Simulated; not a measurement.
# TaCuN2: other elements on the same sites, part 2 of 4

Aim: put other elements on the sites of TaCuN2 (N → C; Cu → Ni), relax each crystal within the symmetry of the start, and see how size, gap and stability follow.

DFT r2SCAN, scalar-relativistic, plane waves, PAW. The steps go on from the part before.

## 5. Coarse relaxation (TaCuC2)

Input file input.yaml:

```yaml
crystal:
  lattice:
    - [1.5926341946, 0.919507781, 5.8811609586]
    - [-1.5926341946, 0.919507781, 5.8811609586]
    - [0.0, -1.8390155619, 5.8811609586]
  atoms:
    - { symbol: Ta, position: [0.5, 0.5, 0.5] }
    - { symbol: Cu, position: [0.0, 0.0, 0.0] }
    - { symbol: C, position: [0.1061129121, 0.1061129121, 0.1061129121] }
    - { symbol: C, position: [0.8938870879, 0.8938870879, 0.8938870879] }
basis:
  ecutwfc: 500
kpoints:
  mp_grid: { grid: [6, 6, 6] }
hamiltonian:
  xc: r2scan
scf:
  occupations: { method: gaussian, width: 0.1 }
output:
  forces: true
  stress: true
  eigenvalues: true
relax:
  adjacent_minimum: "off"
  f_tol: 0.05
  max_steps: 60
  cell: { stress_tol: 0.5 }
```

On the command line:

```
$ dft run input.yaml --threads 1 --pin off --max-ram 2560MiB --backend cpu --events-out ev --progress --plain --runs-dir out
```

Log:

```text
Warning: RAYON_NUM_THREADS=1 ignored (pool sized by the plan → 1); use --threads N
basis.fft_grid_basis auto: the FFT boxes are laid along the combinations [[1, 0, -1], [0, 1, -1], [0, 0, 1]] of the cell's own vectors, 3.185, 3.185 and 6.162 Å long. The dense box has 24×24×45 points. Along the cell's own vectors, as sized, it would have 45×45×45, 3.52 times as many. Of the 12 symmetry operations that the crystal satisfies within crystal.symmetry.tolerance (time reversal apart; of a slab, those that keep its plane) the dense box along the cell's own vectors carries 12, and the one as laid loses 8 of those. basis.fft_grid_basis: typed keeps the cell's own vectors: state it where this run's energies or levels are differenced outside the engine with another run's, or held beside a run that keeps those vectors.
Engine: dft, aarch64-unknown-linux-gnu
Pseudopotentials: kind: paw
Pseudopotential: Ta, paw, valence charge 13, recommended cutoff 500 eV (meta_gga), Ta.paw
Pseudopotential: Cu, paw, valence charge 19, recommended cutoff 500 eV (meta_gga), Cu.paw
Pseudopotential: C, paw, valence charge 4, recommended cutoff 500 eV (meta_gga), C.paw
Functional definition: r2SCAN
  parameter k0 = 0.174
  parameter k1 = 0.065
  parameter a1 = 4.9479
  exchange = r2scan_x(k0 = k0, k1 = k1, a1 = a1)
  correlation = r2scan_c
Crystal: 4 atoms, lattice volume = 51.676 Å³
Basis set: ecut = 500 eV, 1311 PW (Γ), FFT grids on a1−a3, a2−a3, a3, exchange–correlation on 96×96×180 points (64 copies of the dense FFT grid, shifted against one another)
Bands: 24, of which v1, the nominal top of the filled ones, is band 20 counted from 1 (19 counted from 0)
Symmetry: 12 space group operations
Space group: R-3m (ITA 166), of the structure as read, at distance tolerance 3.7e-5 Å
k-points: 32 of 216
Non-local potential: Ta, projectors of the file, l = 0: 3, l = 1: 2, l = 2: 2, l = 3: 1
Non-local potential: Cu, projectors of the file, l = 0: 3, l = 1: 2, l = 2: 3, l = 3: 1
Non-local potential: C, projectors of the file, l = 0: 2, l = 1: 2, l = 2: 1
PAW form: soft (Blöchl's): semilocal exchange-correlation on the pseudo side does not see the compensation charge
PAW frozen core: Ta, regenerated for the run's functional (the file was generated under x = pbe(κ = 0.804, μ = 0.2195149727645171), c = pbe(β = 0.06672455060314922))
PAW frozen core: Cu, regenerated for the run's functional (the file was generated under x = pbe(κ = 0.804, μ = 0.2195149727645171), c = pbe(β = 0.06672455060314922))
PAW frozen core: C, regenerated for the run's functional (the file was generated under x = pbe(κ = 0.804, μ = 0.2195149727645171), c = pbe(β = 0.06672455060314922))
PAW one-centre angular grid: Ta, 590 points (default); XC on 160 Gauss nodes
PAW one-centre angular grid: Cu, 590 points (default); XC on 160 Gauss nodes
PAW one-centre angular grid: C, 302 points (default); XC on 239 of its mesh's 2573 points in the sphere
Initial density: superposition of atomic densities (neutral atoms: chi_scale 0, normalization atom), corrected by the library's trained network
Initial wavefunctions: pseudopotential atomic-orbital guess
Functional: x = r2scan, c = r2scan; τ floored in thin density (d = 2e-4 eV/Å³)
SCF iter   1: F=—  HF=-17075.628619 eV  |F-HF|=—  |Δ(HF+E_count)|=         —  Δρ=2.51e-2  dr2=2.30e-1  dr2_τ=2.09e-1  ethr=1.77e-3  ⟨swp⟩=5.3  Hψ=3179  notcnv=0
preconditioner: auto → Kerker (q_TF=auto, 2.614 Å⁻¹)  [metal: Δε(μ)=0.038 eV  Ē_g=7.256 eV  σ=0.100 eV  W_gap=0.21  n_scr=16 (ndim 8)  ℏωp=25.3 eV  f_vac=0.000  D(μ)=2.71/eV (n_scr^D=28)]
SCF iter   2: F=—  HF=-17075.688592 eV  |F-HF|=—  |Δ(HF+E_count)|=   6.00e-2  Δρ=2.43e-2  dr2=2.17e-1  dr2_τ=3.60e-3  ethr=5.76e-4  ⟨swp⟩=2.2  Hψ=1529  notcnv=0  defer=4
SCF iter   3: F=—  HF=-17075.652360 eV  |F-HF|=—  |Δ(HF+E_count)|=   3.62e-2  Δρ=5.22e-3  dr2=1.23e-2  dr2_τ=3.69e-4  ethr=5.43e-4  ⟨swp⟩=2.0  Hψ=1138  notcnv=0  defer=4
SCF iter   4: F=—  HF=-17075.650947 eV  |F-HF|=—  |Δ(HF+E_count)|=   1.41e-3  Δρ=2.77e-3  dr2=3.63e-3  dr2_τ=1.38e-4  ethr=3.06e-5  ⟨swp⟩=2.2  Hψ=1343  notcnv=0  defer=4
SCF iter   5: F=—  HF=-17075.651136 eV  |F-HF|=—  |Δ(HF+E_count)|=   1.90e-4  Δρ=2.21e-3  dr2=2.11e-3  dr2_τ=1.59e-5  ethr=9.07e-6  ⟨swp⟩=1.0  Hψ=764  notcnv=0  defer=4
SCF iter   6: F=—  HF=-17075.650991 eV  |F-HF|=—  |Δ(HF+E_count)|=   1.45e-4  Δρ=3.30e-4  dr2=5.48e-5  dr2_τ=9.47e-6  ethr=5.27e-6  ⟨swp⟩=2.3  Hψ=1044  notcnv=0  defer=4
SCF iter   7: F=—  HF=-17075.650984 eV  |F-HF|=—  |Δ(HF+E_count)|=   7.23e-6  Δρ=1.48e-4  dr2=8.00e-6  dr2_τ=1.44e-7  ethr=1.37e-7  ⟨swp⟩=2.1  Hψ=1173  notcnv=0  defer=4
SCF iter   8: F=—  HF=-17075.650988 eV  |F-HF|=—  |Δ(HF+E_count)|=   3.50e-6  Δρ=5.97e-5  dr2=3.37e-6  dr2_τ=2.45e-8  ethr=2.00e-8  ⟨swp⟩=2.0  Hψ=1056  notcnv=0  defer=4
SCF iter   9: F=—  HF=-17075.650988 eV  |F-HF|=—  |Δ(HF+E_count)|=   2.38e-7  Δρ=3.36e-5  dr2=1.12e-6  dr2_τ=6.30e-9  ethr=8.42e-9  ⟨swp⟩=1.0  Hψ=764  notcnv=0  defer=4
SCF iter  10: F=-17075.650988 eV  HF=-17075.650988 eV  |F-HF|=3.58e-8  |Δ(HF+E_count)|=   8.43e-8  Δρ=5.03e-6  dr2=3.36e-8  dr2_τ=5.13e-10  ethr=2.50e-10  ⟨swp⟩=4.6  Hψ=2970  notcnv=0
SCF 1 converged in 10 iterations: F = -17075.650988 eV  dr2 = 3.36e-8
relax step   1: F+E_penalty+E_count = -17075.65098766 eV  Δ(F+E_penalty+E_count) = +0.000e0 eV  max|allowed force component| = 1.040e0 eV/Å  Δτ_max = 0.0000 Å  P = +6.065 GPa  Ω = 51.676 Å³  (10 SCF iters, dr2 threshold 1.00e-7 eV, accepted)
Crystal: 4 atoms, lattice volume = 53.984 Å³
Basis set: ecut = 500 eV, 1347 PW (Γ), FFT grids on a1−a3, a2−a3, a3, exchange–correlation on 96×96×180 points (64 copies of the dense FFT grid, shifted against one another)
Initial density: handed on by an earlier stage of this run
Initial wavefunctions: those handed on with the density
iter 1 solved again at ethr=5.67e-4 eV; its pass at ethr=3.10e-3 eV (dr2=2.27e-1 eV) is discarded
SCF iter   1: F=—  HF=-17075.658139 eV  |F-HF|=—  |Δ(HF+E_count)|=         —  Δρ=1.63e-2  dr2=2.28e-1  dr2_τ=7.29e-2  ethr=5.67e-4  ⟨swp⟩=1.0  Hψ=4475  notcnv=0
preconditioner: auto → Kerker (q_TF=auto, 2.595 Å⁻¹)  [metal: Δε(μ)=0.072 eV  Ē_g=7.032 eV  σ=0.100 eV  W_gap=0.38  n_scr=16 (ndim 8)  ℏωp=24.8 eV  f_vac=0.001  D(μ)=2.62/eV (n_scr^D=28)]
SCF iter   2: F=—  HF=-17075.733350 eV  |F-HF|=—  |Δ(HF+E_count)|=   7.52e-2  Δρ=1.94e-2  dr2=1.08e-1  dr2_τ=1.35e-3  ethr=5.67e-4  ⟨swp⟩=2.3  Hψ=1264  notcnv=0
SCF iter   3: F=—  HF=-17075.712168 eV  |F-HF|=—  |Δ(HF+E_count)|=   2.12e-2  Δρ=4.66e-3  dr2=2.90e-2  dr2_τ=2.04e-4  ethr=2.71e-4  ⟨swp⟩=2.0  Hψ=1332  notcnv=0  defer=2
SCF iter   4: F=—  HF=-17075.707837 eV  |F-HF|=—  |Δ(HF+E_count)|=   4.33e-3  Δρ=4.70e-3  dr2=9.81e-3  dr2_τ=7.55e-4  ethr=7.25e-5  ⟨swp⟩=2.1  Hψ=1239  notcnv=0  defer=2
SCF iter   5: F=—  HF=-17075.707060 eV  |F-HF|=—  |Δ(HF+E_count)|=   7.77e-4  Δρ=1.50e-3  dr2=1.15e-3  dr2_τ=5.87e-5  ethr=2.45e-5  ⟨swp⟩=2.1  Hψ=942  notcnv=0  defer=2
SCF iter   6: F=—  HF=-17075.706905 eV  |F-HF|=—  |Δ(HF+E_count)|=   1.56e-4  Δρ=6.26e-4  dr2=4.65e-4  dr2_τ=7.03e-6  ethr=2.88e-6  ⟨swp⟩=2.0  Hψ=1012  notcnv=0  defer=2
SCF iter   7: F=—  HF=-17075.706862 eV  |F-HF|=—  |Δ(HF+E_count)|=   4.23e-5  Δρ=4.04e-4  dr2=6.41e-5  dr2_τ=3.34e-7  ethr=1.16e-6  ⟨swp⟩=2.1  Hψ=1035  notcnv=0  defer=2
SCF iter   8: F=—  HF=-17075.706856 eV  |F-HF|=—  |Δ(HF+E_count)|=   5.86e-6  Δρ=7.42e-5  dr2=3.17e-6  dr2_τ=1.55e-7  ethr=1.60e-7  ⟨swp⟩=2.1  Hψ=1003  notcnv=0  defer=2
SCF iter   9: F=—  HF=-17075.706857 eV  |F-HF|=—  |Δ(HF+E_count)|=   1.77e-7  Δρ=3.41e-5  dr2=7.30e-7  dr2_τ=6.20e-9  ethr=7.93e-9  ⟨swp⟩=2.1  Hψ=1103  notcnv=0  defer=2
SCF iter  10: F=-17075.706857 eV  HF=-17075.706857 eV  |F-HF|=3.31e-9  |Δ(HF+E_count)|=   1.74e-8  Δρ=4.39e-6  dr2=9.52e-9  dr2_τ=1.67e-10  ethr=1.00e-9  ⟨swp⟩=5.1  Hψ=2720  notcnv=0
SCF 2 converged in 10 iterations: F = -17075.706857 eV  dr2 = 9.52e-9
relax step   2: F+E_penalty+E_count = -17075.70685655 eV  Δ(F+E_penalty+E_count) = -5.587e-2 eV  max|allowed force component| = 1.815e-1 eV/Å  Δτ_max = 0.0113 Å  P = -2.398 GPa  Ω = 53.984 Å³  energy of the carried Pulay correction = -8.524e-4 eV  (10 SCF iters, dr2 threshold 4.00e-7 eV, accepted)
Crystal: 4 atoms, lattice volume = 53.310 Å³
Basis set: ecut = 500 eV, 1329 PW (Γ), FFT grids on a1−a3, a2−a3, a3, exchange–correlation on 96×96×180 points (64 copies of the dense FFT grid, shifted against one another)
iter 1 solved again at ethr=5.71e-5 eV; its pass at ethr=3.10e-3 eV (dr2=2.28e-2 eV) is discarded
SCF iter   1: F=—  HF=-17075.710447 eV  |F-HF|=—  |Δ(HF+E_count)|=         —  Δρ=6.90e-3  dr2=2.22e-2  dr2_τ=6.11e-3  ethr=5.71e-5  ⟨swp⟩=1.0  Hψ=4106  notcnv=0
preconditioner: auto → Kerker (q_TF=auto, 2.601 Å⁻¹)  [metal: Δε(μ)=0.007 eV  Ē_g=6.925 eV  σ=0.100 eV  W_gap=0.04  n_scr=16 (ndim 8)  ℏωp=24.9 eV  f_vac=0.000  D(μ)=3.30/eV (n_scr^D=30)]
SCF iter   2: F=—  HF=-17075.718408 eV  |F-HF|=—  |Δ(HF+E_count)|=   7.96e-3  Δρ=7.54e-3  dr2=1.84e-2  dr2_τ=2.11e-4  ethr=5.56e-5  ⟨swp⟩=2.0  Hψ=1386  notcnv=0
SCF iter   3: F=—  HF=-17075.714883 eV  |F-HF|=—  |Δ(HF+E_count)|=   3.52e-3  Δρ=1.40e-3  dr2=7.02e-4  dr2_τ=1.11e-5  ethr=4.59e-5  ⟨swp⟩=2.0  Hψ=990  notcnv=0
SCF iter   4: F=—  HF=-17075.714711 eV  |F-HF|=—  |Δ(HF+E_count)|=   1.72e-4  Δρ=4.96e-4  dr2=1.06e-4  dr2_τ=1.73e-5  ethr=1.75e-6  ⟨swp⟩=2.0  Hψ=1518  notcnv=0
SCF iter   5: F=—  HF=-17075.714725 eV  |F-HF|=—  |Δ(HF+E_count)|=   1.39e-5  Δρ=2.87e-4  dr2=4.71e-5  dr2_τ=3.68e-6  ethr=2.66e-7  ⟨swp⟩=2.0  Hψ=1137  notcnv=0
SCF iter   6: F=—  HF=-17075.714725 eV  |F-HF|=—  |Δ(HF+E_count)|=   4.12e-7  Δρ=1.27e-4  dr2=1.40e-5  dr2_τ=3.49e-7  ethr=1.18e-7  ⟨swp⟩=2.7  Hψ=1169  notcnv=0
SCF iter   7: F=—  HF=-17075.714722 eV  |F-HF|=—  |Δ(HF+E_count)|=   2.80e-6  Δρ=1.00e-4  dr2=5.28e-6  dr2_τ=2.50e-8  ethr=3.50e-8  ⟨swp⟩=2.0  Hψ=1143  notcnv=0
SCF iter   8: F=-17075.714722 eV  HF=-17075.714722 eV  |F-HF|=2.35e-7  |Δ(HF+E_count)|=   1.08e-7  Δρ=2.73e-5  dr2=3.18e-7  dr2_τ=1.48e-8  ethr=1.00e-9  ⟨swp⟩=4.4  Hψ=3239  notcnv=0
SCF 3 converged in 8 iterations: F = -17075.714722 eV  dr2 = 3.18e-7
relax step   3: F+E_penalty+E_count = -17075.71472162 eV  Δ(F+E_penalty+E_count) = -7.865e-3 eV  max|allowed force component| = 8.144e-2 eV/Å  Δτ_max = 0.0105 Å  P = -0.550 GPa  Ω = 53.310 Å³  energy of the carried Pulay correction = -6.074e-4 eV  (8 SCF iters, dr2 threshold 4.00e-7 eV, accepted)
Crystal: 4 atoms, lattice volume = 53.140 Å³
Basis set: ecut = 500 eV, 1323 PW (Γ), FFT grids on a1−a3, a2−a3, a3, exchange–correlation on 96×96×180 points (64 copies of the dense FFT grid, shifted against one another)
iter 1 solved again at ethr=7.21e-6 eV; its pass at ethr=3.10e-3 eV (dr2=2.88e-3 eV) is discarded
SCF iter   1: F=—  HF=-17075.715387 eV  |F-HF|=—  |Δ(HF+E_count)|=         —  Δρ=2.48e-3  dr2=2.75e-3  dr2_τ=4.92e-4  ethr=7.21e-6  ⟨swp⟩=1.0  Hψ=3536  notcnv=0
preconditioner: auto → Kerker (q_TF=auto, 2.602 Å⁻¹)  [metal: Δε(μ)=0.030 eV  Ē_g=6.967 eV  σ=0.100 eV  W_gap=0.17  n_scr=16 (ndim 8)  ℏωp=25.0 eV  f_vac=0.000  D(μ)=3.16/eV (n_scr^D=30)]
SCF iter   2: F=—  HF=-17075.715886 eV  |F-HF|=—  |Δ(HF+E_count)|=   5.00e-4  Δρ=2.60e-3  dr2=2.28e-3  dr2_τ=2.96e-5  ethr=6.86e-6  ⟨swp⟩=2.1  Hψ=1103  notcnv=0
SCF iter   3: F=—  HF=-17075.715451 eV  |F-HF|=—  |Δ(HF+E_count)|=   4.35e-4  Δρ=3.43e-4  dr2=5.78e-5  dr2_τ=7.42e-7  ethr=5.70e-6  ⟨swp⟩=2.0  Hψ=997  notcnv=0
SCF iter   4: F=—  HF=-17075.715436 eV  |F-HF|=—  |Δ(HF+E_count)|=   1.46e-5  Δρ=2.22e-4  dr2=1.58e-5  dr2_τ=1.28e-6  ethr=1.44e-7  ⟨swp⟩=2.0  Hψ=1175  notcnv=0
SCF iter   5: F=—  HF=-17075.715438 eV  |F-HF|=—  |Δ(HF+E_count)|=   1.94e-6  Δρ=7.33e-5  dr2=3.58e-6  dr2_τ=4.25e-7  ethr=3.94e-8  ⟨swp⟩=2.0  Hψ=1139  notcnv=0
SCF iter   6: F=—  HF=-17075.715439 eV  |F-HF|=—  |Δ(HF+E_count)|=   1.69e-7  Δρ=4.17e-5  dr2=1.62e-6  dr2_τ=5.34e-8  ethr=8.96e-9  ⟨swp⟩=2.2  Hψ=1050  notcnv=0
SCF iter   7: F=—  HF=-17075.715438 eV  |F-HF|=—  |Δ(HF+E_count)|=   3.12e-7  Δρ=3.05e-5  dr2=5.16e-7  dr2_τ=2.17e-9  ethr=4.05e-9  ⟨swp⟩=2.0  Hψ=1145  notcnv=0
SCF iter   8: F=-17075.715438 eV  HF=-17075.715438 eV  |F-HF|=1.47e-8  |Δ(HF+E_count)|=   1.45e-8  Δρ=5.99e-6  dr2=1.75e-8  dr2_τ=7.65e-10  ethr=1.00e-9  ⟨swp⟩=4.5  Hψ=2571  notcnv=0
SCF 4 converged in 8 iterations: F = -17075.715438 eV  dr2 = 1.75e-8
relax step   4: F+E_penalty+E_count = -17075.71543826 eV  Δ(F+E_penalty+E_count) = -7.166e-4 eV  max|allowed force component| = 6.133e-4 eV/Å  Δτ_max = 0.0034 Å  P = -0.039 GPa  Ω = 53.140 Å³  energy of the carried Pulay correction = -5.450e-4 eV  (8 SCF iters, dr2 threshold 4.00e-7 eV, accepted)
Initial wavefunctions: pseudopotential atomic-orbital guess (no wavefunctions were taken with the density)
iter 1 solved again at ethr=1.28e-7 eV; its pass at ethr=3.10e-3 eV (dr2=5.13e-5 eV) is discarded
SCF iter   1: F=—  HF=-17075.715859 eV  |F-HF|=—  |Δ(HF+E_count)|=         —  Δρ=1.62e-4  dr2=5.58e-7  dr2_τ=1.41e-6  ethr=1.28e-7  ⟨swp⟩=3.7  Hψ=5094  notcnv=0
preconditioner: auto → Kerker (q_TF=auto, 2.602 Å⁻¹)  [metal: Δε(μ)=0.035 eV  Ē_g=6.978 eV  σ=0.100 eV  W_gap=0.19  n_scr=16 (ndim 8)  ℏωp=25.0 eV  f_vac=0.000  D(μ)=3.10/eV (n_scr^D=30)]
SCF iter   2: F=—  HF=-17075.715960 eV  |F-HF|=—  |Δ(HF+E_count)|=   1.01e-4  Δρ=1.10e-4  dr2=2.18e-6  dr2_τ=1.22e-6  ethr=1.39e-9  ⟨swp⟩=2.6  Hψ=1438  notcnv=0
SCF iter   3: F=—  HF=-17075.715980 eV  |F-HF|=—  |Δ(HF+E_count)|=   2.05e-5  Δρ=5.75e-5  dr2=4.64e-7  dr2_τ=4.06e-7  ethr=1.39e-9  ⟨swp⟩=2.3  Hψ=1415  notcnv=0
SCF iter   4: F=—  HF=-17075.715989 eV  |F-HF|=—  |Δ(HF+E_count)|=   8.99e-6  Δρ=6.18e-6  dr2=6.02e-9  dr2_τ=2.32e-9  ethr=1.16e-9  ⟨swp⟩=2.1  Hψ=1118  notcnv=0
SCF iter   5: F=—  HF=-17075.715989 eV  |F-HF|=—  |Δ(HF+E_count)|=   1.63e-8  Δρ=5.80e-6  dr2=1.00e-8  dr2_τ=1.77e-9  ethr=1.00e-11  ⟨swp⟩=5.1  Hψ=2888  notcnv=0
SCF iter   6: F=-17075.715989 eV  HF=-17075.715989 eV  |F-HF|=3.09e-9  |Δ(HF+E_count)|=   3.74e-8  Δρ=1.38e-6  dr2=6.79e-10  dr2_τ=1.85e-10  ethr=1.00e-11  ⟨swp⟩=3.0  Hψ=2841  notcnv=0
SCF 5 converged in 6 iterations: F = -17075.715989 eV  dr2 = 6.79e-10
relax step   5: F+E_penalty+E_count = -17075.71598944 eV  Δ(F+E_penalty+E_count) = -5.512e-4 eV  max|allowed force component| = 6.557e-4 eV/Å  Δτ_max = 0.0000 Å  P = -0.034 GPa  Ω = 53.140 Å³  stress off target by 1.02e-1 GPa  SCF on the basis re-selected at this cell (its energy is not comparable with the rows above)  (6 SCF iters)
basis re-selected at this cell: Δ(F+E_penalty+E_count) = -5.512e-4 eV, ΔP = +0.005 GPa vs the last step (what re-selecting the basis moved, of the pressure what is left beyond the Pulay correction that the steps carried, after the strain that the cell walked since its last selection, with what the two solves' SCF thresholds leave and, on support functions, any second-order correction that the steps lacked; it is no measure of the basis error at this ecutwfc). This SCF's stress stands 1.02e-1 GPa from its target on what of the cell is left free (relax.cell.stress_tol is 5.00e-1 GPa) and its largest allowed force component is 6.56e-4 eV/Å (relax.f_tol is 5.00e-2 eV/Å): within both
SCF converged after 6 iterations
Free energy (F): -17075.715989 eV
Harris-Foulkes:  -17075.715989 eV  (|F-HF|=3.09e-9)
Internal energy: -17075.700470 eV  (E = F + TS)
E sigma→0 (E₀):  -17075.708229 eV
Entropy (-TS):   -0.015520 eV (-3.880 meV/atom)
Fermi energy:    11.522044 eV
--- Per-component energies (eV) ---
  E_band       = -659.281607
  E_kinetic    = 836.112259
  E_local      = -6126.429443  (includes V_loc(G=0)·N_el)
  E_nonlocal   = 462.839602
  E_hartree    = 2617.115821
  E_xc         = -380.117607
  E_vxc        = -472.758330  (∫ρ·V_xc dr)
  E_paw        = -10299.758032  (= ΣΔE_a)
  E_vpaw       = -619.864485  (= ΣTr[D̂ρ^β])
  E_aug_tail   = 0.000220  (compensation charges beyond the density's cutoff)
  E_vtau       = 26.585140  (kinetic-family band-sum trace: ∫τ·v_τ [+ j·A + Jᵃ·Aᵃ] dr)
  E_ewald      = -4184.356355
  E_core_change = -1.106936  (= ΣΔE_core)
  E_smearing   = -0.015520  (= −TS)
  E_closure    = 0.000000  (closes the sum)
  Σ components = -17075.715989   (vs F -17075.715989, Δ=0.00e0)
--- Forces (eV/Å), atoms counted from 1 ---
  atom   1  Ta    -0.00000000     0.00000000     0.00000000
  atom   2  Cu     0.00000000     0.00000000    -0.00000000
  atom   3  C      0.00000000     0.00000000     0.00065570
  atom   4  C      0.00000000    -0.00000000    -0.00065570
  max |Σ_I F_I| component: 1.97e-30 eV/Å
--- Stress (GPa, compression-positive) ---
       -0.000282       0.000000       0.000000
        0.000000      -0.000282      -0.000000
        0.000000      -0.000000      -0.101974
  P = ⅓ Tr σ = -0.0342 GPa (-0.342 kbar)
--- Band table (eV; the first three rows and the last of 32) ---
  k-point 0: bands = ["-104.8173", "-60.9388", "-60.4828", "-60.4828", "-58.1342", "-24.0945", "-23.8247", "-23.8247", "-1.8935", "1.6796", "4.7824", "7.3089", "7.3089", "7.9435", "9.0861", "9.0861", "9.3278", "9.3278", "11.3026", "12.7442", "12.7442", "13.5812", "13.5812", "13.9588"]
  k-point 1: bands = ["-104.8172", "-60.9387", "-60.4836", "-60.4830", "-58.1280", "-24.0747", "-23.9469", "-23.8522", "-1.3292", "1.4172", "5.2769", "6.9550", "7.5801", "8.0959", "9.0137", "9.1340", "9.1682", "9.3839", "10.7735", "11.5472", "12.0732", "13.9847", "14.6316", "15.0801"]
  k-point 2: bands = ["-104.8171", "-60.9385", "-60.4853", "-60.4835", "-58.1156", "-24.1844", "-24.0341", "-23.9067", "-0.0876", "0.9771", "6.1806", "6.7858", "7.8982", "8.0336", "8.6171", "8.9676", "9.0285", "9.3977", "9.9296", "11.5396", "12.0477", "13.7646", "15.4637", "15.9482"]
  k-point 31: bands = ["-104.8173", "-60.9388", "-60.4828", "-60.4828", "-58.1342", "-24.0948", "-23.8247", "-23.8247", "-1.6001", "0.7190", "6.6386", "7.6895", "7.6895", "7.9308", "8.5725", "8.5725", "8.9635", "9.0922", "9.0922", "13.4965", "13.4965", "13.5346", "13.5346", "15.7920"]
--- Relaxed structure (4 steps of the walk, 4 accepted, 1 SCFs on fresh bases) ---
  F+E_penalty+E_count = -17075.71598944 eV   max|allowed force component| = 6.557e-4 eV/Å   (the final SCF, on the basis selected at the relaxed cell)
  cell:  # Å, volume = 53.1400 Å³
    - [1.6156797381630548, 0.9328131317693173, 5.876516637722462]
    - [-1.6156797381630548, 0.9328131317693173, 5.876516637722462]
    - [-2.2294552122155545e-33, -1.8656262634886742, 5.8765166377303935]
  atoms:
    - { symbol: Ta, position: [0.5, 0.5, 0.5000000000000001] }
    - { symbol: Cu, position: [-2.4580230108376397e-20, -2.4580230108376518e-20, -2.458023010732875e-20] }
    - { symbol: C, position: [0.10467887566635505, 0.10467887566635505, 0.10467887566635505] }
    - { symbol: C, position: [0.8953211243336452, 0.8953211243336452, 0.8953211243336453] }
```

It took 28 s on 1 thread of Arm Neoverse V2, shared host; peak memory 0.47 GiB.

Relaxation path:

```csv
step,E - E(step 1) (eV/cell),largest force component (eV/Å),pressure (GPa),volume (Å³)
1,0.0000,1.0397,6.07,51.68
2,-0.0559,0.1815,-2.40,53.98
3,-0.0637,0.0814,-0.55,53.31
4,-0.0644,0.0006,-0.04,53.14
5,-0.0650,0.0007,-0.03,53.14
```

Step 1 is the start. Step 5 repeats the geometry before it on a plane-wave basis chosen anew for that cell, so its energy need not be comparable with the rows above.

Lengths and angles in the start's conventional setting:

|  | before | after | change |
| --- | --- | --- | --- |
| a (Å) | 3.185 | 3.231 | +1.4 % |
| b (Å) | 3.185 | 3.231 | +1.4 % |
| c (Å) | 17.643 | 17.630 | -0.1 % |
| volume (Å³/atom) | 12.92 | 13.28 | +2.8 % |
| shortest distance (Å) | 1.872 | 1.845 | -1.4 % |
| space group (0.01 Å) | R-3m | R-3m | same |

Forces and stress were held to the start's 12 operations: a distortion of lower symmetry was not tested.

(Continued in part 3 of 4.)
